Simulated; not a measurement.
# In₂O₃ with one F guest: a line through a two-coordinate scan

Aim: follow the energy of In₂O₃ with one F guest (11 atoms in the cell, cell charge −1) along one coordinate, place of F11 along a2, with the other held at place of F11 along a1 = 0.500.

Program: an electronic-structure code. Level of theory: DFT LDA, scalar-relativistic, plane waves, PAW. These are calculated values, not measurements.

1 further run of the same task is left out (set aside as unsound or not needed).

## Step 1: The structure to begin with

Symmetry: R-3c, No. 167, trigonal system. Conventional cell: a = 5.461 Å, b = 5.461 Å, c = 14.369 Å, α = 90.00°, β = 90.00°, γ = 120.00°. In (site symmetry 3) is surrounded by 6 O at 2.11 to 2.24 Å. O (site symmetry 2) is surrounded by 4 In at 2.11 to 2.24 Å.

Coordinates:

```cif
data_structure
_symmetry_space_group_name_H-M 'R-3c:H'
_symmetry_Int_Tables_number 167
_cell_length_a 5.4610
_cell_length_b 5.4610
_cell_length_c 14.3693
_cell_angle_alpha 90.000
_cell_angle_beta 90.000
_cell_angle_gamma 120.000
_cell_volume 371.12
loop_
_atom_site_label
_atom_site_type_symbol
_atom_site_symmetry_multiplicity
_atom_site_Wyckoff_symbol
_atom_site_fract_x
_atom_site_fract_y
_atom_site_fract_z
_atom_site_occupancy
In1 In 12 c 0.66667 0.33333 0.19101 1
O1 O 18 e 0.62887 0.66667 0.41667 1
```

This cell was relaxed beforehand with the same method: volume 12.37 Å³/atom, gap on the mesh 1.29 eV.

## Step 2: What is varied

Atoms count from 1 in the order of the input.

A guest moved over a lattice plane through the rigid host; the plane is (1 0 1) of the conventional cell, half-way across the widest gap between atomic layers, origin above In3.

The axes are (1) place of F11 along a1: 6 values from 0.000 to 0.833, periodic; (2) place of F11 along a2: 6 values from 0.000 to 0.833, periodic.

Nothing else is relaxed (host rigid, guest held in the plane). Points are written as (first, second).

The two vectors of the plane (Å): (2.730, -4.729, 0.000); (2.730, -1.576, -4.790).

## Step 3: Point (3/6, 0/6) of the map's two axes

Input file input.yaml:

```yaml
crystal:
  lattice:
    - [2.7304973793, 1.576453397, 4.7897588655]
    - [-2.7304973793, 1.576453397, 4.7897588655]
    - [0.0, -3.1529067939, 4.7897588655]
  atoms:
    - { symbol: In, position: [0.357681443, 0.357681443, 0.357681443] }
    - { symbol: In, position: [0.142318557, 0.142318557, 0.142318557] }
    - { symbol: In, position: [0.642318557, 0.642318557, 0.642318557] }
    - { symbol: In, position: [0.857681443, 0.857681443, 0.857681443] }
    - { symbol: O, position: [0.545537671, 0.954462329, 0.25] }
    - { symbol: O, position: [0.25, 0.545537671, 0.954462329] }
    - { symbol: O, position: [0.954462329, 0.25, 0.545537671] }
    - { symbol: O, position: [0.454462329, 0.045537671, 0.75] }
    - { symbol: O, position: [0.75, 0.454462329, 0.045537671] }
    - { symbol: O, position: [0.045537671, 0.75, 0.454462329] }
    - { symbol: F, position: [0.6961885409, 0.1232813505, 1.1232813505] }
total_charge: -1
basis:
  ecutwfc: 420
kpoints:
  mp_grid: { grid: [6, 6, 6] }
hamiltonian:
  xc: lda
  pseudopotentials: { kind: paw, paw: { folder: soft_1 } }
scf:
  occupations: { method: gaussian, width: 0.05 }
output:
  forces: true
  stress: true
  eigenvalues: true
  write_density: true
  write_potential: true
  elf: true
  volumetric_format: npy
```

Launch:

```
dft run input.yaml --threads 4 --pin off --max-ram 8192MiB --backend cpu --events-out ev --progress --plain --runs-dir out
```

Output:

```text
Warning: <dir> the record states the generating functional pbe (its physics header spells it `PBE`), which answers neither for hamiltonian.xc's functional nor for the lda family's — results may be inconsistent (PPs are generated against a specific XC)
Warning: <dir> the record states the generating functional pbe (its physics header spells it `PBE`), which answers neither for hamiltonian.xc's functional nor for the lda family's — results may be inconsistent (PPs are generated against a specific XC)
Warning: <dir> the record states the generating functional pbe (its physics header spells it `PBE`), which answers neither for hamiltonian.xc's functional nor for the lda family's — results may be inconsistent (PPs are generated against a specific XC)
Warning: RAYON_NUM_THREADS=4 ignored (pool sized by the plan → 4); use --threads N
Engine: dft, aarch64-unknown-linux-gnu
Pseudopotentials: kind: paw
Pseudopotential: In, paw, valence charge 13, recommended cutoff 420 eV (normal), <dir>
Pseudopotential: O, paw, valence charge 6, recommended cutoff 420 eV (normal), <dir>
Pseudopotential: F, paw, valence charge 7, recommended cutoff 420 eV (normal), <dir>
Functional definition: SPW92
  exchange = slater_x
  correlation = pw_c
Crystal: 11 atoms, lattice volume = 123.705 Å³
Basis set: ecut = 420 eV, 2417 PW (Γ)
Bands: 59, of which v1, the nominal top of the filled ones, is band 48 counted from 1 (47 counted from 0)
Symmetry: 1 space group operations
Space group: P1 (ITA 1), of the structure as read, at distance tolerance 5.0e-5 Å
k-points: 112 of 216 (time reversal used)
Non-local potential: In, projectors of the file, l = 0: 2, l = 1: 2, l = 2: 2, l = 3: 1
Non-local potential: O, projectors of the file, l = 0: 2, l = 1: 2, l = 2: 1
Non-local potential: F, projectors of the file, l = 0: 2, l = 1: 2, l = 2: 1
PAW form: soft (Blöchl's): semilocal exchange-correlation on the pseudo side does not see the compensation charge
PAW frozen core: In, regenerated for the run's functional, and the local potential with it (the file was generated under x = pbe(κ = 0.804, μ = 0.2195149727645171), c = pbe(β = 0.06672455060314922))
PAW frozen core: O, regenerated for the run's functional, and the local potential with it (the file was generated under x = pbe(κ = 0.804, μ = 0.2195149727645171), c = pbe(β = 0.06672455060314922))
PAW frozen core: F, regenerated for the run's functional, and the local potential with it (the file was generated under x = pbe(κ = 0.804, μ = 0.2195149727645171), c = pbe(β = 0.06672455060314922))
PAW one-centre angular grid: In, 590 points (default); XC on 64 Gauss nodes
PAW one-centre angular grid: O, 110 points (default); XC on 64 Gauss nodes
PAW one-centre angular grid: F, 110 points (default); XC on 64 Gauss nodes
Initial density: superposition of atomic densities (chi_scale 0.1, normalization cell, long waves kept (reshape's long-wave potential 0.10 eV rms))
Initial wavefunctions: pseudopotential atomic-orbital guess
Functional: x = slater, c = lda
SCF iter   1: F=—  HF=-25945.597941 eV  |F-HF|=—  |Δ(HF+E_count)|=         —  Δρ=1.98e-1  dr2=6.38e1  ethr=3.10e-3  ⟨swp⟩=6.4  Hψ=25949  notcnv=0  defer=27
preconditioner: auto → Resta (q_TF=auto, 2.615 Å⁻¹)  ε∞=4.6  [insulator: Δε(μ)=0.054 eV  Ē_g=17.182 eV  σ=0.050 eV  W_gap=0.51  n_scr=32 (ndim 8)  ℏωp=32.7 eV  f_vac=0.000  D(μ)=1.00/eV (n_scr^D=0)  ε∞_Penn≈4.6]
SCF iter   2: F=—  HF=-25937.306736 eV  |F-HF|=—  |Δ(HF+E_count)|=    8.29e0  Δρ=1.00e-1  dr2=2.07e1  ethr=3.10e-3  ⟨swp⟩=3.4  Hψ=14531  notcnv=0  defer=634
preconditioner: auto → Kerker (q_TF=auto, 2.615 Å⁻¹)  [metal: Δε(μ)=0.011 eV  Ē_g=17.108 eV  σ=0.050 eV  W_gap=0.13  n_scr=32 (ndim 8)  ℏωp=32.7 eV  f_vac=0.000  D(μ)=1.47/eV (n_scr^D=8)]
SCF iter   3: F=—  HF=-25932.419319 eV  |F-HF|=—  |Δ(HF+E_count)|=    4.89e0  Δρ=3.33e-2  dr2=2.88e0  ethr=3.10e-3  ⟨swp⟩=4.2  Hψ=14823  notcnv=0  defer=613
SCF iter   4: F=—  HF=-25931.616133 eV  |F-HF|=—  |Δ(HF+E_count)|=   8.03e-1  Δρ=1.82e-2  dr2=1.84e-1  ethr=3.00e-3  ⟨swp⟩=3.2  Hψ=10908  notcnv=0  defer=635
SCF iter   5: F=—  HF=-25931.572306 eV  |F-HF|=—  |Δ(HF+E_count)|=   4.38e-2  Δρ=1.31e-2  dr2=1.95e-1  ethr=1.91e-4  ⟨swp⟩=3.2  Hψ=12470  notcnv=0  defer=635
SCF iter   6: F=—  HF=-25931.538573 eV  |F-HF|=—  |Δ(HF+E_count)|=   3.37e-2  Δρ=1.78e-3  dr2=4.46e-3  ethr=1.91e-4  ⟨swp⟩=3.0  Hψ=9120  notcnv=0  defer=636
SCF iter   7: F=—  HF=-25931.537792 eV  |F-HF|=—  |Δ(HF+E_count)|=   7.81e-4  Δρ=5.82e-4  dr2=4.84e-4  ethr=4.65e-6  ⟨swp⟩=2.1  Hψ=9094  notcnv=0  defer=636
SCF iter   8: F=—  HF=-25931.537678 eV  |F-HF|=—  |Δ(HF+E_count)|=   1.14e-4  Δρ=1.52e-4  dr2=4.20e-5  ethr=5.04e-7  ⟨swp⟩=2.0  Hψ=11329  notcnv=0  defer=636
SCF iter   9: F=—  HF=-25931.537668 eV  |F-HF|=—  |Δ(HF+E_count)|=   1.03e-5  Δρ=5.13e-5  dr2=4.27e-6  ethr=4.38e-8  ⟨swp⟩=2.7  Hψ=10646  notcnv=0  defer=636
SCF iter  10: F=—  HF=-25931.537667 eV  |F-HF|=—  |Δ(HF+E_count)|=   1.02e-6  Δρ=1.73e-5  dr2=4.89e-7  ethr=4.45e-9  ⟨swp⟩=2.7  Hψ=10195  notcnv=0  defer=636
SCF iter  11: F=-25931.537667 eV  HF=-25931.537667 eV  |F-HF|=4.57e-8  |Δ(HF+E_count)|=   1.13e-7  Δρ=6.97e-6  dr2=6.32e-8  ethr=1.04e-10  ⟨swp⟩=17.2  Hψ=51732  notcnv=0
SCF 1 converged in 11 iterations: F = -25931.537667 eV  dr2 = 6.32e-8
SCF converged after 11 iterations
Free energy (F): -25931.537667 eV
Harris-Foulkes:  -25931.537667 eV  (|F-HF|=4.57e-8)
Internal energy: -25931.534482 eV  (E = F + TS)
E sigma→0 (E₀):  -25931.536075 eV
Entropy (-TS):   -0.003185 eV (-0.290 meV/atom)
Fermi energy:    14.459388 eV
--- Per-component energies (eV) ---
  E_band       = 97.074154
  E_kinetic    = 2137.143208
  E_local      = -6027.960506  (includes V_loc(G=0)·N_el)
  E_nonlocal   = 1755.311745
  E_hartree    = 2365.146929
  E_xc         = -1081.601337
  E_vxc        = -1024.163726  (∫ρ·V_xc dr)
  E_paw        = -17395.231897  (= ΣΔE_a)
  E_vpaw       = -1473.558625  (= ΣTr[D̂ρ^β])
  E_aug_tail   = 0.005369  (compensation charges beyond the density's cutoff)
  E_ewald      = -7686.180911
  E_core_change = 1.832919  (= ΣΔE_core)
  E_smearing   = -0.003185  (= −TS)
  E_closure    = 0.000000  (closes the sum)
  E_deformation_potential = -18.964011  (in the stress; not in F)
  Σ components = -25931.537667   (vs F -25931.537667, Δ=0.00e0)
--- Forces (eV/Å), atoms counted from 1 ---
  atom   1  In    -5.61627591    -2.59544050     3.04628808
  atom   2  In    -0.71440353    -0.05990706    -0.65786289
  atom   3  In     0.60781341    -1.02395458     0.05497582
  atom   4  In     1.90141582     1.57558097    -2.14416517
  atom   5  O      1.08485961   -11.39344892   -12.08568094
  atom   6  O      0.31885802    -0.53827502     0.25202264
  atom   7  O      0.36958540     0.15785892     0.01274758
  atom   8  O      0.07389207     0.32291217    -0.12710711
  atom   9  O     -1.69336842     2.39979685     3.60486865
  atom  10  O     -0.15160389    -0.21019917    -0.29708484
  atom  11  F      3.81924607    11.36502991     8.34103371
  max |Σ_I F_I| component: 4.64e-5 eV/Å
--- Stress (GPa, compression-positive) ---
       27.324484       2.232211     -11.121542
        2.232211      36.091249      13.952447
      -11.121541      13.952446      38.852863
  P = ⅓ Tr σ = 34.0895 GPa (340.895 kbar)
--- Band table (eV; the first three rows and the last of 112) ---
  k-point 0: bands = ["-18.9353", "-8.3320", "-7.4136", "-6.6245", "-6.4871", "-6.3825", "-6.2585", "-3.2373", "-2.6313", "-2.5848", "-2.5185", "-2.3781", "-2.2873", "-2.2343", "-2.1929", "-2.1360", "-2.1013", "-2.0688", "-2.0051", "-1.9651", "-1.9049", "-1.8880", "-1.8607", "-1.7046", "-1.6115", "-1.0157", "-0.7121", "0.9154", "1.3053", "1.6138", "4.0108", "4.9873", "6.1516", "6.4258", "6.6541", "6.8031", "7.3309", "7.7311", "8.1210", "8.6625", "8.8597", "9.4074", "9.4887", "9.4999", "9.6455", "9.8273", "9.9423", "11.3161", "14.6442", "15.4011", "16.3017", "17.2558", "18.5134", "18.9028", "19.1489", "19.5344", "19.5729", "19.7386", "20.1790"]
  k-point 1: bands = ["-18.9336", "-8.3636", "-7.3438", "-6.6064", "-6.5125", "-6.4457", "-6.2296", "-3.2004", "-2.6672", "-2.5974", "-2.4665", "-2.3842", "-2.2994", "-2.2304", "-2.2072", "-2.1472", "-2.1142", "-2.0469", "-1.9905", "-1.9669", "-1.9143", "-1.8895", "-1.8477", "-1.6632", "-1.6271", "-1.1571", "-0.7794", "0.9424", "1.3222", "1.6809", "4.1662", "4.9910", "6.0177", "6.4108", "6.6707", "7.1451", "7.4038", "7.8421", "8.0034", "8.4635", "8.8270", "9.1397", "9.4179", "9.4680", "9.6078", "9.7774", "9.8519", "12.0078", "14.5732", "15.6683", "16.2129", "16.9283", "18.0755", "18.5612", "18.9952", "19.3841", "19.8896", "20.2307", "20.4149"]
  k-point 2: bands = ["-18.9303", "-8.4209", "-7.1634", "-6.6697", "-6.5644", "-6.5092", "-6.1791", "-3.1206", "-2.7098", "-2.5979", "-2.4404", "-2.3600", "-2.3070", "-2.2641", "-2.2008", "-2.1558", "-2.1398", "-2.0468", "-2.0124", "-1.9854", "-1.9183", "-1.8948", "-1.7887", "-1.7059", "-1.5055", "-1.3686", "-0.9633", "1.0034", "1.3639", "1.7830", "4.4532", "5.0241", "5.9209", "6.4455", "6.7904", "7.2600", "7.5442", "7.7886", "8.0523", "8.4662", "8.7570", "8.9294", "9.2052", "9.2954", "9.3611", "9.7575", "9.8254", "13.2058", "14.6216", "15.7066", "16.0713", "16.3589", "17.5639", "18.2471", "19.0317", "19.4285", "19.6732", "20.0597", "20.5258"]
  k-point 111: bands = ["-18.9305", "-8.5007", "-6.8868", "-6.8701", "-6.5449", "-6.5292", "-6.1923", "-3.0668", "-2.6590", "-2.5839", "-2.5032", "-2.4112", "-2.3534", "-2.3015", "-2.2422", "-2.1830", "-2.1258", "-2.0171", "-1.9586", "-1.9294", "-1.9112", "-1.8283", "-1.7449", "-1.6726", "-1.4347", "-1.2858", "-1.2346", "1.0542", "1.2934", "1.8324", "4.6132", "5.5147", "6.0838", "6.4453", "6.5562", "6.7897", "7.4193", "7.7680", "7.8804", "8.1326", "8.5812", "8.7989", "9.0903", "9.3829", "9.4874", "9.7456", "9.9170", "13.6620", "14.0058", "15.5486", "16.6409", "16.9781", "17.8281", "18.6771", "19.1008", "19.4972", "19.6001", "19.8642", "21.0984"]
```

Wall time 38 s (4 threads of Arm Neoverse V2, shared host); peak memory 0.8 GiB.

Density in a lattice plane of the grid's cell (edges 5.73 and 5.73 Å, at 0.123 of the third edge), which holds In and F.

Values in e/Å³, 12 rows by 12 columns:
```
 0.05  0.08  0.22  0.48  0.55  0.29  0.13  0.11  0.16  0.27  0.27  0.12
 0.06  0.05  0.11  0.48  1.45  1.34  0.39  0.14  0.17  0.22  0.21  0.13
 0.24  0.09  0.08  0.33  1.96  4.57  1.89  0.32  0.17  0.27  0.41  0.45
 1.11  0.34  0.11  0.16  0.72  2.87  2.80  0.64  0.16  0.18  0.49  1.21
 2.22  1.00  0.24  0.14  0.26  0.62  0.95  0.52  0.16  0.10  0.26  1.08
 0.99  0.94  0.34  0.17  0.25  0.36  0.35  0.24  0.11  0.06  0.10  0.35
 0.32  0.40  0.26  0.16  0.23  0.38  0.34  0.18  0.09  0.06  0.08  0.16
 0.64  0.81  0.36  0.18  0.27  0.45  0.42  0.37  0.20  0.08  0.09  0.24
 1.88  4.81  3.01  0.50  0.33  0.70  0.82  1.55  1.75  0.40  0.12  0.29
 1.30  7.14  9.00  3.03  0.41  0.52  0.93  2.81 10.37  4.11  0.35  0.21
 0.32  2.83  7.16  4.80  0.78  0.24  0.37  0.92  7.20  8.69  1.18  0.18
 0.10  0.30  1.32  1.92  0.64  0.18  0.13  0.18  0.69  2.03  0.98  0.18
```
Columns run along the first of these edges and rows up along the second, over one cell in 12 and 12 even steps from the bottom left corner. Atoms in the plane (fractional): In at (0.14, 0.14), F at (0.70, 0.12).

ELF in the same plane.

Values, 12 rows by 12 columns:
```
0.03 0.09 0.16 0.22 0.29 0.25 0.11 0.07 0.08 0.18 0.23 0.09
0.06 0.04 0.16 0.58 0.78 0.75 0.50 0.14 0.13 0.13 0.11 0.09
0.42 0.13 0.07 0.48 0.79 0.70 0.79 0.43 0.13 0.15 0.27 0.48
0.78 0.55 0.11 0.16 0.62 0.78 0.80 0.72 0.18 0.13 0.37 0.72
0.79 0.77 0.37 0.10 0.16 0.47 0.73 0.67 0.25 0.07 0.28 0.69
0.69 0.72 0.47 0.12 0.13 0.16 0.21 0.28 0.14 0.04 0.10 0.39
0.21 0.33 0.26 0.09 0.11 0.15 0.15 0.10 0.06 0.03 0.06 0.12
0.22 0.20 0.15 0.10 0.22 0.24 0.11 0.14 0.14 0.04 0.08 0.16
0.21 0.07 0.15 0.17 0.28 0.59 0.28 0.56 0.76 0.38 0.06 0.17
0.23 0.02 0.00 0.15 0.15 0.53 0.41 0.59 0.65 0.80 0.28 0.11
0.18 0.17 0.02 0.07 0.21 0.16 0.30 0.32 0.69 0.73 0.68 0.10
0.07 0.20 0.23 0.18 0.20 0.11 0.08 0.07 0.46 0.83 0.74 0.19
```
Columns run along the first of these edges and rows up along the second, over one cell in 12 and 12 even steps from the bottom left corner. Atoms in the plane (fractional): In at (0.14, 0.14), F at (0.70, 0.12).

Both are smooth fields of the valence electrons: close to the nuclei they are not physical.

The highest ELF values outside the cores: 0.87 beside O, off the lines to its neighbours, 0.6 Å from O; 0.85 beside F, off the lines to its neighbours, 0.6 Å from F; 0.83 in the shell around O, 0.7 Å from O.

## Step 4: A further run, with the input changed

Changes to input.yaml since step 3:

```diff
@@ -26,10 +26,8 @@
 scf:
-  occupations: { method: gaussian, width: 0.05 }
+  occupations: { method: fermi_dirac, width: 0.3 }
+  n_extra_bands: 0
+  max_iter: 75
 output:
   forces: true
+  eigenvalues: true
   stress: true
-  eigenvalues: true
-  write_density: true
-  write_potential: true
-  elf: true
-  volumetric_format: npy
```

Launch:

```
dft run input.yaml --threads 4 --pin off --max-ram 8192MiB --backend cpu --events-out ev --progress --plain --runs-dir out
```

Output:

```text
Error: inconsistent input (scf.n_extra_bands, scf.occupations.method): n_bands = 48 leaves no empty band above the 48 bands per channel that the deck's 96 electrons occupy, and the occupations search for the Fermi level (a smearing at a finite width, or tetrahedra): a level found among occupied bands alone can fill a metal as an insulator; raise scf.n_extra_bands until at least 49 bands are solved (omitted, it auto-derives to 63) (see scf.n_extra_bands in the input reference)
```

Run time: 0.11 s. Hardware: 4 threads of Arm Neoverse V2, shared host; peak memory 0.06 GiB.

## Step 5: What went wrong

Nothing was computed: the input was turned down at the start. Its message: «inconsistent input (scf.n_extra_bands, scf.occupations.method): n_bands = 48 leaves no empty band above the 48 bands per channel that the deck's 96 electrons occupy ...»

Look at the input: scf.occupations.method is fermi_dirac; scf.occupations.width is 0.3; scf.n_extra_bands is 0. There are no spare bands for the search of the Fermi level.

Fix: delete scf.n_extra_bands (the default then holds) and set scf.occupations.method to gaussian and scf.occupations.width to 0.05.

## Step 6: The run at (3/6, 1/6) of the map's two axes

Changes to input.yaml since step 3:

```diff
@@ -16,3 +16,3 @@
     - { symbol: O, position: [0.045537671, 0.75, 0.454462329] }
-    - { symbol: F, position: [0.6961885409, 0.1232813505, 1.1232813505] }
+    - { symbol: F, position: [0.6961885409, -0.0433853162, 1.1232813505] }
 total_charge: -1
```

Launch:

```
dft run input.yaml --threads 4 --pin off --max-ram 8192MiB --backend cpu --events-out ev --progress --plain --runs-dir out
```

Output, cut to the lines that bear on the results:

```text
Warning: <dir> the record states the generating functional pbe (its physics header spells it `PBE`), which answers neither for hamiltonian.xc's functional nor for the lda family's — results may be inconsistent (PPs are generated against a specific XC)
[...]
Warning: RAYON_NUM_THREADS=4 ignored (pool sized by the plan → 4); use --threads N
[...]
[... 5 set-up lines as earlier in the session ...]
[...]
Crystal: 11 atoms, lattice volume = 123.705 Å³
Basis set: ecut = 420 eV, 2417 PW (Γ)
Bands: 59, of which v1, the nominal top of the filled ones, is band 48 counted from 1 (47 counted from 0)
[... 2 set-up lines as earlier in the session ...]
k-points: 112 of 216 (time reversal used)
[...]
SCF iter  12: F=-25890.945639 eV  HF=-25890.945639 eV  |F-HF|=1.94e-8  |Δ(HF+E_count)|=   1.02e-7  Δρ=4.11e-6  dr2=3.59e-8  ethr=1.04e-10  ⟨swp⟩=17.3  Hψ=54434  notcnv=0
[...]
SCF converged after 12 iterations
Free energy (F): -25890.945639 eV
[...]
E sigma→0 (E₀):  -25890.945002 eV
Entropy (-TS):   -0.001274 eV (-0.116 meV/atom)
Fermi energy:    14.934513 eV
[...]
--- Forces (eV/Å), atoms counted from 1 ---
  atom   1  In    -2.13508199    -0.69306354     1.81692536
  atom   2  In    -1.34949249    -0.31402591    -1.29824359
  atom   3  In     0.91628150    -2.78512409     0.77286658
  atom   4  In    15.73672769    21.04523189   -20.11208066
  atom   5  O   -136.24486476  -213.76108225   -39.46511682
  atom   6  O      0.34604170    -0.28028751     0.05409447
  atom   7  O      0.63680825     0.12498314    -0.19534678
  atom   8  O      0.33296242    -0.37695322     0.49199645
[...]
--- Stress (GPa, compression-positive) ---
      107.357813     132.207593       2.589598
      132.207590     227.747105       5.758158
        2.589603       5.758160      47.381310
  P = ⅓ Tr σ = 127.4954 GPa (1274.954 kbar)
--- Band table (eV; the first three rows and the last of 112) ---
[...]
```

It took 41 s on 4 threads of Arm Neoverse V2, shared host; peak memory 0.8 GiB.

Density in a lattice plane of the grid's cell (edges 5.73 and 5.73 Å, at 0.954 of the third edge), which holds O and F.

Ten even steps from '0' (0.04 e/Å³) to '9' (13.89 e/Å³):
```
000000000000000001110000
000000000000000001222100
000000000011100001233210
000000000012210000134320
000000000012221000012221
000000000000111000000110
000000000000000000000000
000000000000000000000000
000000000000000000000000
000000000000000000000000
000000000000000000000000
000000000000000000000000
000000000001210000000000
000000000012443100000000
000000000002566310000000
000000000001246653100000
000000000000013698410000
000000000000000379720000
000000000000000024420000
000000000000000001110000
```
Columns run along the first of these edges and rows up along the second, over one cell in 24 and 20 even steps from the bottom left corner. Atoms in the plane (fractional): O at (0.55, 0.25), F at (0.70, 0.12).

ELF in the same plane.

Values, 12 rows by 12 columns:
```
0.07 0.04 0.07 0.27 0.63 0.70 0.54 0.19 0.24 0.13 0.13 0.15
0.18 0.08 0.04 0.20 0.70 0.81 0.78 0.57 0.19 0.12 0.05 0.19
0.21 0.14 0.06 0.07 0.42 0.79 0.78 0.81 0.30 0.21 0.12 0.15
0.17 0.16 0.10 0.05 0.12 0.40 0.69 0.75 0.45 0.13 0.19 0.20
0.13 0.14 0.11 0.04 0.05 0.11 0.20 0.32 0.22 0.07 0.11 0.13
0.20 0.11 0.08 0.03 0.04 0.15 0.15 0.13 0.11 0.07 0.19 0.30
0.42 0.20 0.12 0.05 0.14 0.57 0.67 0.27 0.09 0.09 0.25 0.49
0.41 0.22 0.17 0.13 0.26 0.73 0.75 0.74 0.10 0.04 0.16 0.40
0.26 0.19 0.20 0.23 0.18 0.80 0.58 0.37 0.44 0.18 0.05 0.17
0.14 0.17 0.21 0.24 0.22 0.34 0.73 0.58 0.53 0.79 0.44 0.06
0.06 0.14 0.18 0.20 0.20 0.17 0.13 0.18 0.62 0.71 0.74 0.14
0.03 0.06 0.12 0.16 0.22 0.24 0.15 0.08 0.27 0.54 0.41 0.09
```
Columns run along the first of these edges and rows up along the second, over one cell in 12 and 12 even steps from the bottom left corner. Atoms in the plane (fractional): O at (0.55, 0.25), F at (0.70, 0.12).

Both are smooth fields of the valence electrons: close to the nuclei they are not physical.

Outside the cores ELF peaks at 0.88 beside O, off the lines to its neighbours, 0.6 Å from O; 0.85 beside F, off the lines to its neighbours, 0.6 Å from F; 0.84 in the shell around O, 0.6 Å from O.

(Continued in part 2 of 2.)
